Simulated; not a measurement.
# C2H9NOSi: a spread of methods and bases

How do the results and run time of C2H9NOSi respond when the settings are drawn wide?

Program: an electronic-structure code, Gaussian basis. Level of theory: the settings change from run to run. These are calculated values, not measurements.

## Step 1: The molecule

The geometry comes from an earlier relaxation with PBE0-D4 in a triple-zeta def2 set; it is a stationary point, not always the lowest conformer.

SMILES `CO[SiH](C)N`, 14 atoms, charge 0, spin multiplicity 1.

Atoms are counted from 1 here; the program's logs count them from 0.

Bond lengths: C1–O2 1.404 Å, C1–H6 1.092 Å, C1–H7 1.097 Å, C1–H8 1.098 Å, O2–Si3 1.652 Å, Si3–C4 1.861 Å, Si3–N5 1.706 Å, Si3–H9 1.491 Å, C4–H10 1.094 Å, C4–H11 1.093 Å, C4–H12 1.092 Å, N5–H13 1.007 Å, N5–H14 1.007 Å. Angles: O2–C1–H6 108.6°, O2–C1–H7 111.7°, O2–C1–H8 111.9°, H6–C1–H7 108.1°, H6–C1–H8 108.2°, H7–C1–H8 108.2°, C1–O2–Si3 122.6°, O2–Si3–C4 110.3°, O2–Si3–N5 111.2°, O2–Si3–H9 106.8°, C4–Si3–N5 108.9°, C4–Si3–H9 111.3°, N5–Si3–H9 108.2°, Si3–C4–H10 110.9°, Si3–C4–H11 111.0°, Si3–C4–H12 110.9°, H10–C4–H11 107.6°, H10–C4–H12 108.3° and more.

## Step 2: LC-wPBE/6-31++G**

in.yaml

```yaml
crystal:
  periodic: [false, false, false]
  atoms:
    - {symbol: C, position_ang: [-1.063056, -0.375502, 1.857993]}
    - {symbol: O, position_ang: [-0.727043, 0.554409, 0.860556]}
    - {symbol: Si, position_ang: [-0.187164, 0.101699, -0.634064]}
    - {symbol: C, position_ang: [1.522565, -0.622432, -0.512246]}
    - {symbol: N, position_ang: [-0.150695, 1.428558, -1.705727]}
    - {symbol: H, position_ang: [-1.595202, 0.146340, 2.656203]}
    - {symbol: H, position_ang: [-0.171237, -0.844121, 2.291765]}
    - {symbol: H, position_ang: [-1.715721, -1.169802, 1.473003]}
    - {symbol: H, position_ang: [-1.161880, -0.896468, -1.160638]}
    - {symbol: H, position_ang: [2.241305, 0.128434, -0.171751]}
    - {symbol: H, position_ang: [1.548005, -1.450577, 0.200749]}
    - {symbol: H, position_ang: [1.855773, -1.000941, -1.481159]}
    - {symbol: H, position_ang: [-1.008457, 1.872704, -1.990938]}
    - {symbol: H, position_ang: [0.599806, 2.098398, -1.655145]}
basis:
  gaussian: {orbitals: "6-31++G**"}
hamiltonian: {xc: {name: LC-wPBE}}
```

Command:

```
$ dft run in.yaml --threads 4 --pin off --events-out ev --progress --plain --max-ram 10444MiB
```

The program printed:

```text
Functional definition: LC-wPBE
  name "LC-wPBE"
  cite "Vydrov & Scuseria, J. Chem. Phys. 125, 234109 (2006) doi:10.1063/1.2409292"
  cite "Heyd & Scuseria, J. Chem. Phys. 120, 7274 (2004) doi:10.1063/1.1668634"
  cite "Ernzerhof & Perdew, J. Chem. Phys. 109, 3313 (1998) doi:10.1063/1.476928"
  cite "Perdew, Burke & Ernzerhof, Phys. Rev. Lett. 77, 3865 (1996) doi:10.1103/PhysRevLett.77.3865"
  parent pbe
  parameter omega = 0.4/bohr
  exchange = pbe_x_sr(omega) + exact_x_lr(omega)
  correlation = pbe_c
1541 factors; their error is unknown
571 factors; integrals over basis functions are off by at most 1.6e-5 eV
mean field evaluation 1: about -13622.6113 eV, gradient 6.8e1 eV
mean field evaluation 2: about -13625.1290 eV, gradient 6.0e1 eV
mean field evaluation 4: about -13631.7846 eV, gradient 2.6e0 eV
mean field evaluation 8: about -13631.8039 eV, gradient 2.6e-2 eV
mean field evaluation 16: about -13631.7325 eV, gradient 4.5e-5 eV
mean field -13631.73248395 eV, -500.9569288651 hartree, gradient 4.5e-5 eV, S^2 0.000000; 0 other end points of the search recorded, 0 dependent functions left out
reference -13631.73248397 eV, -500.9569288656 hartree; 25, 25 occupied and 128, 128 virtual orbitals, 1541 factors
Total energy: -13631.73248397 eV, -500.9569288656 hartree
```

It took 2 s on 4 threads of AMD EPYC 7B13, shared host.

## Step 3: LC-wPBE/ANO-RCC-VTZP

Options: multiplicity 3, restricted open-shell orbitals.

Changes to in.yaml since step 2:

```diff
@@ -18,3 +18,5 @@
 basis:
-  gaussian: {orbitals: "6-31++G**"}
+  gaussian: {orbitals: ANO-RCC-VTZP}
+magnetization: {spin_polarized: false, initial_magnetization: 2}
 hamiltonian: {xc: {name: LC-wPBE}}
+output: {forces: true}
```

Launched as before.

The program printed (excerpt; [...] marks lines left out):

```text
Functional definition: LC-wPBE
  name "LC-wPBE"
  cite "Vydrov & Scuseria, J. Chem. Phys. 125, 234109 (2006) doi:10.1063/1.2409292"
  cite "Heyd & Scuseria, J. Chem. Phys. 120, 7274 (2004) doi:10.1063/1.1668634"
  cite "Ernzerhof & Perdew, J. Chem. Phys. 109, 3313 (1998) doi:10.1063/1.476928"
  cite "Perdew, Burke & Ernzerhof, Phys. Rev. Lett. 77, 3865 (1996) doi:10.1103/PhysRevLett.77.3865"
  parent pbe
[...]
1747 factors; their error is unknown
716 factors; integrals over basis functions are off by at most 2.4e-5 eV
[...]
mean field -13648.11196921 eV, -501.5588638461 hartree, gradient 1.9e-5 eV, S^2 2.000000; 2 other end points of the search recorded, 0 dependent functions left out
[...]
reference -13648.11196923 eV, -501.5588638466 hartree; 26, 24 occupied and 254, 256 virtual orbitals, 1747 factors
Total energy: -13648.11196923 eV, -501.5588638466 hartree
Relativity: scalar
[...]
Atom 4 at    -0.150695     1.428558    -1.705727 Å, force    -0.442155     0.959974     0.094055 eV/Å
Atom 5 at    -1.595202     0.146340     2.656203 Å, force     0.071623    -0.013416    -0.143609 eV/Å
Atom 6 at    -0.171237    -0.844121     2.291765 Å, force    -0.071079     0.121382    -0.106067 eV/Å
Atom 7 at    -1.715721    -1.169802     1.473003 Å, force     0.065372     0.129089     0.001953 eV/Å
Atom 8 at    -1.161880    -0.896468    -1.160638 Å, force     0.189011     0.263676    -0.140998 eV/Å
Atom 9 at     2.241305     0.128434    -0.171751 Å, force    -0.088523    -0.100275    -0.081626 eV/Å
Atom 10 at     1.548005    -1.450577     0.200749 Å, force    -0.128007     0.052838    -0.075919 eV/Å
Atom 11 at     1.855773    -1.000941    -1.481159 Å, force     0.020927     0.026504     0.053051 eV/Å
Atom 12 at    -1.008457     1.872704    -1.990938 Å, force    -1.534548     0.790197    -1.121163 eV/Å
Atom 13 at     0.599806     2.098398    -1.655145 Å, force     1.738542     1.366522    -0.492302 eV/Å
Dipole moment:     0.089582    -1.135632     0.603498 e Å
```

It took 25 s on 4 threads of AMD EPYC 7B13, shared host; peak memory 1.2 GiB.

Largest force 4.995 eV/Å, dipole 6.19 D.

## Step 4: r2SCAN50/def2-TZVPP

This run has atoms shaken by 0.08 Å, D3(BJ) dispersion.

in.yaml

```yaml
crystal:
  periodic: [false, false, false]
  atoms:
    - {symbol: C, position_ang: [-1.222966, -0.185665, 1.933994]}
    - {symbol: O, position_ang: [-0.666749, 0.505798, 0.930966]}
    - {symbol: Si, position_ang: [-0.261472, 0.048826, -0.653128]}
    - {symbol: C, position_ang: [1.559996, -0.715852, -0.585224]}
    - {symbol: N, position_ang: [-0.162062, 1.321650, -1.713172]}
    - {symbol: H, position_ang: [-1.553030, 0.037314, 2.724879]}
    - {symbol: H, position_ang: [-0.060704, -0.832040, 2.262726]}
    - {symbol: H, position_ang: [-1.692243, -1.210448, 1.574984]}
    - {symbol: H, position_ang: [-1.294096, -0.961637, -1.102158]}
    - {symbol: H, position_ang: [2.131206, 0.055090, -0.300611]}
    - {symbol: H, position_ang: [1.626102, -1.343523, 0.194805]}
    - {symbol: H, position_ang: [1.946796, -0.850452, -1.595644]}
    - {symbol: H, position_ang: [-0.981221, 1.809274, -1.899833]}
    - {symbol: H, position_ang: [0.658557, 2.104698, -1.655371]}
basis:
  gaussian: {orbitals: def2-TZVPP}
hamiltonian: {xc: {name: r2SCAN50}, dispersion: d3bj}
output: {forces: true}
```

Launched as before.

The program printed (excerpt; [...] marks lines left out):

```text
Warning: the engine holds no damping parameters fitted to this dispersion correction and functional, so the run takes those fitted to r2scan50 beside the three-body term, which d3bj leaves out (hamiltonian.dispersion, under Limitations)
Functional definition: r2SCAN50
  name "r2SCAN50"
  cite "Bursch, Neugebauer, Ehlert & Grimme, J. Chem. Phys. 156, 134105 (2022) doi:10.1063/5.0086040"
  cite "Furness, Kaplan, Ning, Perdew & Sun, J. Phys. Chem. Lett. 11, 8208 (2020) doi:10.1021/acs.jpclett.0c02405"
  cite "Furness, Kaplan, Ning, Perdew & Sun, J. Phys. Chem. Lett. 11, 9248 (2020) doi:10.1021/acs.jpclett.0c03077"
  parent r2scan
[...]
1629 factors; their error is unknown
[...]
mean field -13631.06707933 eV, -500.9324756961 hartree, gradient 4.6e-5 eV, S^2 0.000000; 0 other end points of the search recorded, 0 dependent functions left out
[...]
reference -13631.06708741 eV, -500.9324759933 hartree; 25, 25 occupied and 267, 267 virtual orbitals, 1629 factors
[...]
Atom 3 at     1.559996    -0.715852    -0.585224 Å, force    -3.902180     1.823834    -3.382237 eV/Å
Atom 4 at    -0.162062     1.321650    -1.713172 Å, force     3.804329     3.342338    -0.125889 eV/Å
Atom 5 at    -1.553030     0.037314     2.724879 Å, force    -4.883209     5.118632    10.464825 eV/Å
Atom 6 at    -0.060704    -0.832040     2.262726 Å, force    -3.439873     1.311765     0.479449 eV/Å
Atom 7 at    -1.692243    -1.210448     1.574984 Å, force     0.080793     2.495615     0.554867 eV/Å
Atom 8 at    -1.294096    -0.961637    -1.102158 Å, force     0.361809     0.610487     0.206543 eV/Å
Atom 9 at     2.131206     0.055090    -0.300611 Å, force     1.963324     3.304159     1.341108 eV/Å
Atom 10 at     1.626102    -1.343523     0.194805 Å, force     0.473036    -3.152805     1.770415 eV/Å
Atom 11 at     1.946796    -0.850452    -1.595644 Å, force    -0.343657    -1.294962     0.454878 eV/Å
Atom 12 at    -0.981221     1.809274    -1.899833 Å, force    -1.321552     0.770716    -0.482564 eV/Å
Atom 13 at     0.658557     2.104698    -1.655371 Å, force    -3.015471    -3.285787    -0.048508 eV/Å
Dipole moment:    -0.051208     0.261254    -0.097061 e Å
```

Run time: 8 s. Hardware: 4 threads of AMD EPYC 7B13, shared host; peak memory 0.99 GiB.

Largest force 18.728 eV/Å, dipole 1.36 D.

## Step 5: r2SCANh/ANO-RCC-VTZP

This run has atoms shaken by 0.08 Å, D4 dispersion.

in.yaml

```yaml
crystal:
  periodic: [false, false, false]
  atoms:
    - {symbol: C, position_ang: [-1.011135, -0.393210, 1.799739]}
    - {symbol: O, position_ang: [-0.742973, 0.460265, 0.822361]}
    - {symbol: Si, position_ang: [-0.161946, 0.118763, -0.675961]}
    - {symbol: C, position_ang: [1.479243, -0.662503, -0.433069]}
    - {symbol: N, position_ang: [-0.028849, 1.496899, -1.687710]}
    - {symbol: H, position_ang: [-1.625393, 0.062090, 2.695428]}
    - {symbol: H, position_ang: [-0.256390, -1.002421, 2.336912]}
    - {symbol: H, position_ang: [-1.659909, -0.956558, 1.517460]}
    - {symbol: H, position_ang: [-1.179087, -0.896020, -1.177500]}
    - {symbol: H, position_ang: [2.120696, 0.129623, -0.144847]}
    - {symbol: H, position_ang: [1.734461, -1.419240, 0.245816]}
    - {symbol: H, position_ang: [1.667921, -1.073558, -1.538942]}
    - {symbol: H, position_ang: [-0.899930, 1.873873, -2.045330]}
    - {symbol: H, position_ang: [0.641823, 2.249671, -1.683304]}
basis:
  gaussian: {orbitals: ANO-RCC-VTZP}
hamiltonian: {xc: {name: r2SCANh}, dispersion: d4}
output: {forces: true}
```

The command is unchanged.

The program printed (excerpt; [...] marks lines left out):

```text
Functional definition: r2SCANh
  name "r2SCANh"
  cite "Bursch, Neugebauer, Ehlert & Grimme, J. Chem. Phys. 156, 134105 (2022) doi:10.1063/5.0086040"
  cite "Furness, Kaplan, Ning, Perdew & Sun, J. Phys. Chem. Lett. 11, 8208 (2020) doi:10.1021/acs.jpclett.0c02405"
  cite "Furness, Kaplan, Ning, Perdew & Sun, J. Phys. Chem. Lett. 11, 9248 (2020) doi:10.1021/acs.jpclett.0c03077"
  parent r2scan
[...]
1747 factors; their error is unknown
[...]
mean field -13654.12096265 eV, -501.7796902819 hartree, gradient 8.8e-5 eV, S^2 0.000000; 0 other end points of the search recorded, 0 dependent functions left out
[...]
reference -13654.12098730 eV, -501.7796911876 hartree; 25, 25 occupied and 255, 255 virtual orbitals, 1747 factors
Total energy: -13654.19529117 eV, -501.7824218043 hartree
Relativity: scalar
[...]
Atom 4 at    -0.028849     1.496899    -1.687710 Å, force    -0.735789    -0.029617    -0.161125 eV/Å
Atom 5 at    -1.625393     0.062090     2.695428 Å, force     1.431624     0.133580    -1.361733 eV/Å
Atom 6 at    -0.256390    -1.002421     2.336912 Å, force     0.559927     0.628955    -0.781941 eV/Å
Atom 7 at    -1.659909    -0.956558     1.517460 Å, force    -7.448937    -7.510675    -3.512039 eV/Å
Atom 8 at    -1.179087    -0.896020    -1.177500 Å, force     0.387485     0.604977    -0.304494 eV/Å
Atom 9 at     2.120696     0.129623    -0.144847 Å, force     1.086244     0.981193    -0.378393 eV/Å
Atom 10 at     1.734461    -1.419240     0.245816 Å, force    -0.477414    -1.312426     0.905084 eV/Å
Atom 11 at     1.667921    -1.073558    -1.538942 Å, force     0.349825     0.984322     2.337817 eV/Å
Atom 12 at    -0.899930     1.873873    -2.045330 Å, force     0.206984    -0.223291     0.050991 eV/Å
Atom 13 at     0.641823     2.249671    -1.683304 Å, force     0.163850    -0.438628     0.334592 eV/Å
Dipole moment:     0.101523     0.102525    -0.098734 e Å
```

It took 15 s on 4 threads of AMD EPYC 7B13, shared host; peak memory 1.3 GiB.

Largest force 11.146 eV/Å, dipole 0.84 D.

[end of part 1 of 2]
